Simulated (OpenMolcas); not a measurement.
# Ho³⁺ among point charges: CASSCF levels and susceptibility

Aim: the splitting of the states of Ho³⁺ in the field of 6 point charges, its lowest levels with spin-orbit coupling and its magnetic susceptibility.

The numbers are computed with OpenMolcas 26.06 (state-averaged CASSCF, spin-orbit coupling by RASSI with atomic mean-field integrals), except any that are marked as measured or tabulated.

### Step 1. The atom as given

```
Species                           : Ho³⁺ (holmium, Z = 67, 64 electrons)
Basis                             : ANO-RCC-VDZP [7s6p4d2f1g], 68 functions
Scalar Hamiltonian                : DKH2, point nucleus
Inactive shells                   : 1s 2s 2p 3s 3p 3d 4s 4p 4d 5s 5p
Active space                      : 10 electrons in 7 orbitals (4f)
Some configurations of this space : 4f10
Orbitals                          : optimised for the highest spin of each parity, averaged over all roots
```

The outer shells:

4f10
```
4f [↑↓][↑↓][↑↓][↑ ][↑ ][↑ ][↑ ]
```

The ion sits among 6 point charges of -2 e arranged as a tetragonal octahedron (D4h), 2.79 Å from the ion, with the axial distance 2.846 Å.

The work runs as a chain of OpenMolcas steps in one folder; each step below is one input file. Labels, J, g values, rates, χT and fits are worked out afterwards by a script from the matrices that RASSI stores. The input lists half of the charges; inversion (Group=XYZ) makes the rest.

### Step 2. Basis and integrals

The input, a.inp:

```
&GATEWAY
Coord
1

Ho 0.0 0.0 0.0
Basis=ANO-RCC-VDZP
Group=XYZ
NoMove
AngMom=0.0 0.0 0.0
AMFI
XField
3 Angstrom 0
2.790000 0.000000 0.000000 -2.000000
0.000000 2.790000 0.000000 -2.000000
0.000000 0.000000 2.845800 -2.000000
&SEWARD
```

On the command line:

```
$ OMP_NUM_THREADS=1 MOLCAS_MEM=2252 MOLCAS_PROJECT=a pymolcas a.inp > a.log
```

The log of the run:

```text
Basis set label: HO.ANO-RCC...7S6P4D2F1G.

      Electronic valence basis set:
      ------------------
      Associated Effective Charge  67.000000 au
      Associated Actual Charge     67.000000 au
      Nuclear Model: Point charge

      Shell  nPrim  nBasis  Cartesian Spherical Contaminant
         s      25       7        X
         p      22       6        X
         d      15       4                 X
         f      11       2                 X
         g       4       1                 X
                  Relativistic Douglas-Kroll-Hess integrals:
                    - DKH order of Hamiltonian: 2
                    - DKH order of Properties : 0
                  Atomic mean-field integrals
```

### Step 3. CASSCF: quintets of even parity, 35 roots

The input, a.inp:

```
&RASSCF
FileOrb=start.orb
Symmetry=1
Spin=5
nActEl=10 0 0
Inactive=15 12
Ras2=0 7
CIRoot=35 35 1
SDav=35
CIMx=300
Iter=120 100
PrWF=0.3
OrbListing=Nothing
MaxOrb=0
>>> COPY $Project.JobIph JOB001
```

start.orb holds the contracted functions of the basis, ordered by shell, or the orbitals of the step before.

The log of the run, cut to the lines that bear on the results:

```text
[...]
      Number of active orbitals                  7
[...]
      Spin quantum number                      2.0
[...]
      Active orbitals                            0   7
[...]
      Number of CSFs                            35
      Number of root(s) required                35
[...]
      Convergence after 29 iterations
[...]
      Natural orbitals and occupation numbers for root  1
      sym 2:   1.307594   1.307594   1.189346   1.751029   1.189346   1.524691   1.730400
      Natural orbitals and occupation numbers for root  2
      sym 2:   1.431520   1.337992   1.648147   1.351822   1.048233   1.520492   1.661795
      Natural orbitals and occupation numbers for root  3
      sym 2:   1.337992   1.661795   1.048233   1.351822   1.648147   1.520492   1.431520
::    RASSCF root number  1 Total energy: -12610.34739841
::    RASSCF root number  2 Total energy: -12610.34739068
::    RASSCF root number  3 Total energy: -12610.34739068
[...]
::    RASSCF root number 27 Total energy: -12610.21947139
::    RASSCF root number 28 Total energy: -12610.21943008
::    RASSCF root number 29 Total energy: -12610.21943008
::    RASSCF root number 30 Total energy: -12610.21900648
```

### Step 4. CASSCF: triplets of even parity, 162 roots

The input, a.inp:

```
&RASSCF
FileOrb=start.orb
Symmetry=1
Spin=3
nActEl=10 0 0
Inactive=15 12
Ras2=0 7
CIRoot=162 162 1
SDav=210
CIMx=300
Iter=120 100
PrWF=0.3
OrbListing=Nothing
MaxOrb=0
CIOnly
>>> COPY $Project.JobIph JOB002
```

The log of the run, cut to the lines that bear on the results:

```text
[...]
      Number of active orbitals                  7
[...]
      Spin quantum number                      1.0
[...]
      Active orbitals                            0   7
[...]
      Number of CSFs                           210
      Number of root(s) required               162
[...]
      Natural orbitals and occupation numbers for root  1
      sym 2:   1.396468   1.426173   1.465552   1.431317   1.465635   1.418738   1.396117
      Natural orbitals and occupation numbers for root  2
      sym 2:   1.396117   1.426173   1.465635   1.431317   1.465552   1.418738   1.396468
      Natural orbitals and occupation numbers for root  3
      sym 2:   1.441808   1.441808   1.408591   1.425594   1.408591   1.434015   1.439593
::    RASSCF root number  1 Total energy: -12610.25068414
::    RASSCF root number  2 Total energy: -12610.25068414
::    RASSCF root number  3 Total energy: -12610.25064805
[...]
::    RASSCF root number 27 Total energy: -12610.21362338
::    RASSCF root number 28 Total energy: -12610.21361707
::    RASSCF root number 29 Total energy: -12610.21361707
::    RASSCF root number 30 Total energy: -12610.21358622
```

CIOnly: the orbitals of an earlier block are kept, and only the CI is solved.

### Step 5. CASSCF: singlets of even parity, 162 roots

The input, a.inp:

```
&RASSCF
FileOrb=start.orb
Symmetry=1
Spin=1
nActEl=10 0 0
Inactive=15 12
Ras2=0 7
CIRoot=162 162 1
SDav=196
CIMx=300
Iter=120 100
PrWF=0.3
OrbListing=Nothing
MaxOrb=0
CIOnly
>>> COPY $Project.JobIph JOB003
```

On the command line:

```
$ OMP_NUM_THREADS=1 MOLCAS_MEM=2252 MOLCAS_PROJECT=a pymolcas a.inp > a.log
```

The log of the run, cut to the lines that bear on the results:

```text
[...]
      Number of active orbitals                  7
[...]
      Spin quantum number                      0.0
[...]
      Active orbitals                            0   7
[...]
      Number of CSFs                           196
      Number of root(s) required               162
[...]
      Natural orbitals and occupation numbers for root  1
      sym 2:   1.315394   1.321436   1.810758   1.110362   1.813152   1.360346   1.268552
      Natural orbitals and occupation numbers for root  2
      sym 2:   1.321436   1.315394   1.813152   1.110362   1.810758   1.360346   1.268552
      Natural orbitals and occupation numbers for root  3
      sym 2:   1.386510   1.368482   1.613359   1.256758   1.613359   1.393050   1.368482
::    RASSCF root number  1 Total energy: -12610.19180122
::    RASSCF root number  2 Total energy: -12610.19180122
::    RASSCF root number  3 Total energy: -12610.19177052
[...]
::    RASSCF root number 27 Total energy: -12610.16063945
::    RASSCF root number 28 Total energy: -12610.16046496
::    RASSCF root number 29 Total energy: -12610.15995662
::    RASSCF root number 30 Total energy: -12610.15987921
```

CIOnly: the orbitals of an earlier block are kept, and only the CI is solved.

### Step 6. State interaction with spin-orbit coupling

The input, a.inp:

```
&RASSI
NrOfJobIphs=3 30 106 31
1 2 3 4 5 6 7 8 9 10 11 12 13 14 15 16 17 18 19 20 21 22 23 24 25 26 27
28 29 30
1 2 3 4 5 6 7 8 9 10 11 12 13 14 15 16 17 18 19 20 21 22 23 24 25 26 27
28 29 30 31 32 33 34 35 36 37 38 39 40 41 42 43 44 45 46 47 48 49 50 51
52 53 54 55 56 57 58 59 60 61 62 63 64 65 66 67 68 69 70 71 72 73 74 75
76 77 78 79 80 81 82 83 84 85 86 87 88 89 90 91 92 93 94 95 96 97 98 99
100 101 102 103 104 105 106
1 2 3 4 5 6 7 8 9 10 11 12 13 14 15 16 17 18 19 20 21 22 23 24 25 26 27
28 29 30 31
IphNames
JOB001
JOB002
JOB003
EJob
SpinOrbit
DIPRint=1.0
SOCoupling=1000.0
Subsets=2
Property=9
'ANGMOM' 1 'ANGMOM' 2 'ANGMOM' 3 'MLTPL  1' 1 'MLTPL  1' 2 'MLTPL  1' 3
'AMFI' 1 'AMFI' 2 'AMFI' 3
SOProperty=3
'ANGMOM' 1 'ANGMOM' 2 'ANGMOM' 3
```

The log of the run:

```text
SPIN-FREE ENERGIES:
  (Shifted by EMIN (a.u.) =     -12610.3473984100)

 SF State       Relative EMIN(au)   Rel lowest level(eV)    D:o, cm**(-1)      L_eff

     1             0.0000000000        0.0000000000              0.0000         6.0
     2             0.0000077279        0.0002102863              1.6961         6.0
     3             0.0000077279        0.0002102863              1.6961         6.0
     4             0.0000160390        0.0004364430              3.5201         6.0
     5             0.0002110524        0.0057430296             46.3207         6.0
     6             0.0002111143        0.0057447119             46.3342         6.0
     7             0.0004741670        0.0129027423            104.0676         6.0
     8             0.0005178200        0.0140905995            113.6483         6.0
     9             0.0005178200        0.0140905995            113.6483         6.0
    10             0.0005832909        0.0158721546            128.0176         6.0
    11             0.0005966468        0.0162355860            130.9488         6.0
    12             0.0005966468        0.0162355860            130.9488         6.0
    13             0.0006462541        0.0175854706            141.8364         6.0
    14             0.0809528599        2.2028395391          17767.0991         3.0
    15             0.0809528599        2.2028395391          17767.0991         3.0
    16             0.0812149735        2.2099720141          17824.6264         3.0
    17             0.0813037238        2.2123870303          17844.1048         0.0
    18             0.0813904517        2.2147470179          17863.1394         3.0
    19             0.0814486507        2.2163306947          17875.9126         3.0
    20             0.0814486507        2.2163306947          17875.9126         3.0
    21             0.0817626372        2.2248747001          17944.8246         3.0
    31             0.0967142739        2.6317294614          21226.3296         7.0
    32             0.0967142739        2.6317294614          21226.3296         7.0
    33             0.0967503613        2.6327114514          21234.2499         7.0
    34             0.0967511160        2.6327319868          21234.4155         7.0
    35             0.0967511160        2.6327319868          21234.4155         7.0
    36             0.0967515451        2.6327436649          21234.5097         7.0
    37             0.0967873618        2.6337182859          21242.3706         7.0
    38             0.0967898462        2.6337858903          21242.9158         7.0
    39             0.0968097036        2.6343262380          21247.2740         7.0
    40             0.0968097036        2.6343262380          21247.2740         7.0
    41             0.0968128986        2.6344131777          21247.9752         7.0
    42             0.0968169798        2.6345242318          21248.8709         7.0
    43             0.0968235689        2.6347035304          21250.3171         7.0
    44             0.0968235689        2.6347035304          21250.3171         7.0
    45             0.0968280170        2.6348245694          21251.2933         7.0
    46             0.1233386200        3.3562148269          27069.6981         5.0
    47             0.1233806273        3.3573579056          27078.9177         5.0
    48             0.1233806273        3.3573579056          27078.9177         5.0
    49             0.1234515371        3.3592874581          27094.4806         5.0
Eigenvalues of complex Hamiltonian:
   -----------------------------------
  (Shifted by EMIN (a.u.) =     -12610.3473984100)

 SO State       Relative EMIN(au)   Rel lowest level(eV)    D:o, cm**(-1)     J-value

     1            -0.0368737117        0.0000000000              0.0000         7.8
     2            -0.0368717077        0.0000545319              0.4398         7.8
     3            -0.0368717077        0.0000545318              0.4398         7.8
     4            -0.0368696318        0.0001110188              0.8954         7.7
     5            -0.0366866643        0.0050898177             41.0521         2.4
     6            -0.0366866629        0.0050898575             41.0525         2.4
     7            -0.0365477551        0.0088697313             71.5392         7.6
     8            -0.0365263103        0.0094532739             76.2458         7.4
     9            -0.0365263103        0.0094532739             76.2458         7.4
    10            -0.0364934566        0.0103472673             83.4563         7.0
    11            -0.0364225701        0.0122761876             99.0141         4.4
    12            -0.0364225701        0.0122761876             99.0141         4.4
    13            -0.0364033540        0.0127990836            103.2316         7.2
    14            -0.0363661706        0.0138108962            111.3924         6.6
    15            -0.0363661706        0.0138108963            111.3924         6.6
    16            -0.0363488419        0.0142824338            115.1956         5.5
    17            -0.0363395633        0.0145349176            117.2320         5.7
    18            -0.0131217218        0.6463245714           5212.9592         6.9
    19            -0.0131115129        0.6466023688           5215.1998         6.8
    20            -0.0131115129        0.6466023687           5215.1998         6.8
    21            -0.0130990132        0.6469425026           5217.9432         6.7
    22            -0.0129551957        0.6508559776           5249.5075         2.6
    23            -0.0129551957        0.6508559776           5249.5075         2.6
    24            -0.0129284254        0.6515844339           5255.3829         6.5
    25            -0.0128858727        0.6527423508           5264.7221         6.2
    26            -0.0128858727        0.6527423507           5264.7221         6.2
    27            -0.0128411851        0.6539583642           5274.5299         5.8
    28            -0.0128018841        0.6550277980           5283.1555         4.1
    29            -0.0128008664        0.6550554915           5283.3788         6.0
    30            -0.0127952226        0.6552090650           5284.6175         4.3
    31            -0.0127725847        0.6558250741           5289.5859         5.2
    32            -0.0127725847        0.6558250740           5289.5859         5.2
    33             0.0040626605        1.1139354356           8984.4952         5.9
    34             0.0040803954        1.1144180271           8988.3876         5.8
    35             0.0040803954        1.1144180270           8988.3876         5.8
    36             0.0041055496        1.1151025070           8993.9083         5.6
    37             0.0041966360        1.1175810935           9013.8994         4.5
    38             0.0042384527        1.1187189848           9023.0771         2.3
    39             0.0042562683        1.1192037720           9026.9872         3.9
    40             0.0042620813        1.1193619518           9028.2630         5.3
    41             0.0042620813        1.1193619518           9028.2630         5.3
Weights of the five most important spin-orbit-free states for each spin-orbit state.

 SO State  Total energy (au)           Spin-free states, spin, and weights
 -------------------------------------------------------------------------------------------------------
    1        -0.036874       1 2.0  0.3682    2 2.0  0.2336    3 2.0  0.2336    4 2.0  0.1071   33 1.0  0.0279
    2        -0.036872       3 2.0  0.4173    1 2.0  0.2474    4 2.0  0.2233    2 2.0  0.0540   35 1.0  0.0266
    3        -0.036872       2 2.0  0.4173    1 2.0  0.2474    4 2.0  0.2233    3 2.0  0.0540   34 1.0  0.0266
    4        -0.036870       4 2.0  0.3456    3 2.0  0.2376    2 2.0  0.2376    1 2.0  0.1208   36 1.0  0.0271
    5        -0.036687       6 2.0  0.4715    5 2.0  0.4713   31 1.0  0.0277   32 1.0  0.0277  142 0.0  0.0009
    6        -0.036687       5 2.0  0.4714    6 2.0  0.4713   31 1.0  0.0277   32 1.0  0.0277  141 0.0  0.0009
    7        -0.036548       7 2.0  0.3217    8 2.0  0.1482    9 2.0  0.1482    1 2.0  0.1094    2 2.0  0.0854
    8        -0.036526       9 2.0  0.3142    7 2.0  0.2561    3 2.0  0.0836   10 2.0  0.0810    4 2.0  0.0709
    9        -0.036526       8 2.0  0.3142    7 2.0  0.2561    2 2.0  0.0836   10 2.0  0.0810    4 2.0  0.0709
   10        -0.036493      10 2.0  0.2022    9 2.0  0.1990    8 2.0  0.1990    4 2.0  0.1326    7 2.0  0.1276
   11        -0.036423      12 2.0  0.3106   11 2.0  0.3106    6 2.0  0.1212    5 2.0  0.1130    9 2.0  0.0355
   12        -0.036423      11 2.0  0.3106   12 2.0  0.3106    6 2.0  0.1212    5 2.0  0.1130    8 2.0  0.0355
```

These steps: 89 s of run time, 1 thread, shared host.

States without spin-orbit coupling:

| state | degeneracy | E (cm-1) | free-ion L (%) |
| --- | --- | --- | --- |
| 5A1 | 1 | 0 | I (100) |
| 5E | 2 | 2 | I (100) |
| 5B1 | 1 | 4 | I (100) |
| quintet | 2 | 46 | I (100) |
| 5B2 | 1 | 104 | I (100) |
| 5E | 2 | 114 | I (100) |
| 5A2 | 1 | 128 | I (100) |
| 5E | 2 | 131 | I (100) |
| 5A1 | 1 | 142 | I (100) |
| 5E | 2 | 17767 | F (100) |
| 5A2 | 1 | 17825 | F (100) |
| 5A1 | 1 | 17844 | S (100) |
| 5B2 | 1 | 17863 | F (100) |
| 5E | 2 | 17876 | F (100) |
| 5B1 | 1 | 17945 | F (100) |
| 3E | 2 | 21226 | K (100) |
| triplet | 4 | 21234 | K (100) |
| 3B1 | 1 | 21242 | K (100) |
| 3B2 | 1 | 21243 | K (100) |
| 3E | 2 | 21247 | K (100) |
| 3A1 | 1 | 21248 | K (100) |
| 3B1 | 1 | 21249 | K (100) |
| 3E | 2 | 21250 | K (100) |
| 3A2 | 1 | 21251 | K (100) |

With spin-orbit coupling:

| E (cm-1) | Degeneracy | Label | 2S+1 | J | abs mJ (%) | g |
| --- | --- | --- | --- | --- | --- | --- |
| 0.0 | 1 | A1 | 5 | 8.00 | 0 (81) |  |
| 0.4 | 2 | E | 5 | 8.00 | 1 (72) | 0.00 0.00 0.30 |
| 0.9 | 1 | B1 | 5 | 8.00 | 2 (99) |  |
| 41.0 | 2 |  | 5 | 8.00 | 8 (100) | 0.00 0.00 19.89 |
| 71.5 | 1 | B2 | 5 | 8.00 | 2 (93) |  |
| 76.2 | 2 | E | 5 | 8.00 | 3 (69) | 0.00 0.00 3.96 |
| 83.5 | 1 | A2 | 5 | 8.00 | 4 (100) |  |
| 99.0 | 2 | E | 5 | 8.00 | 7 (97) | 0.00 0.00 16.85 |
| 103.2 | 1 | A1 | 5 | 8.00 | 4 (81) |  |
| 111.4 | 2 | E | 5 | 8.00 | 5 (86) | 0.00 0.00 10.57 |
| 115.2 | 1 | B1 | 5 | 8.00 | 6 (99) |  |
| 117.2 | 1 | B2 | 5 | 8.00 | 6 (93) |  |
| 5213 | 1 | A2 | 5 | 7.00 | 0 (88) |  |
| 5215 | 2 | E | 5 | 7.00 | 1 (80) | 0.00 0.00 0.96 |
| 5218 | 1 | B2 | 5 | 7.00 | 2 (98) |  |
| 5250 | 2 | E | 5 | 7.00 | 7 (94) | 0.00 0.00 15.74 |
| 5255 | 1 | B1 | 5 | 7.00 | 2 (92) |  |
| 5265 | 2 | E | 5 | 7.00 | 3 (78) | 0.00 0.00 5.56 |
| 5275 | 1 | A1 | 5 | 7.00 | 4 (100) |  |
| 5283 | 1 | B2 | 5 | 7.00 | 6 (98) |  |
| 5283 | 1 | A2 | 5 | 7.00 | 4 (88) |  |
| 5285 | 1 | B1 | 5 | 7.00 | 6 (92) |  |
| 5290 | 2 | E | 5 | 7.00 | 5 (93) | 0.00 0.00 10.91 |
| 8984 | 1 | A1 | 5 | 6.00 | 0 (92) |  |

The table of states holds 24 of 118 computed; the rest, higher up, is left out. Principal g values are given for doublets only; a zero marks a field direction without first-order Zeeman splitting.

Powder χT (cm³ K/mol): 12.35 at 2 K, 12.50 at 5 K, 12.65 at 10 K, 12.93 at 20 K, 13.52 at 50 K, 13.80 at 100 K, 13.87 at 150 K, 13.90 at 200 K, 13.91 at 250 K, 13.92 at 300 K.

Stevens parameters of the J = 8 multiplet, 117 cm⁻¹ wide (cm⁻¹): B20 = 2.107e-01, B40 = -2.295e-03, B44 = -1.200e-02, B60 = -1.147e-06, B64 = 3.698e-05.

Orbitals of the lowest block (energies include the constant potential of the surroundings):

| shell | space | energy (hartree) | mean occupation | ⟨r²⟩ (bohr²) |
| --- | --- | --- | --- | --- |
| 1s | inactive | -2050.1091 | 2.000 | 0.000555 |
| 2s | inactive | -346.8634 | 2.000 | 0.00908 |
| 2p | inactive | -307.8382 | 6.000 | 0.00737 |
| 3s | inactive | -78.6728 | 2.000 | 0.0600 |
| 3p | inactive | -66.4318 | 6.000 | 0.0602 |
| 3d | inactive | -50.4789 | 10.000 | 0.0506 |
| 4s | inactive | -15.6796 | 2.000 | 0.304 |
| 4p | inactive | -11.5341 | 6.000 | 0.343 |
| 4d | inactive | -5.7283 | 10.000 | 0.413 |
| 4f | RAS2 |  | 10.000 | 0.762 |
| 5s | inactive | -1.1129 | 2.000 | 1.84 |
| 5p | inactive | 0.0023 | 6.000 | 2.44 |

### Step 7. Summary of results

| quantity | value |
| --- | --- |
| method | CASSCF |
| spin-free ground state | 5A1, 1-fold in its orbital part |
| first state of the same spin within the active space | 5E at 1.7 cm⁻¹ |
| lowest level | 1-fold A1 |
| next level | 0.4 cm⁻¹ |
| χT at 300 K | 13.92 cm³ K/mol |
| effective moment at 300 K | 10.55 μB |

In words: The spin-free ground state (5A1) comes to 100 % from free-ion I terms and keeps the highest spin of the shell. The triplets, singlets rest on orbitals optimised for another spin in at least one step, which raises them against the optimised states. Not all states of the active space went into the spin-orbit step. High states of lower spin are left out of the spin-orbit mixing, and CASSCF puts spin-flip levels too high. This is an electrostatic model: the charges have no orbitals.

The OpenMolcas run behind this needed 89 s (wall time) on one thread (processor not recorded).
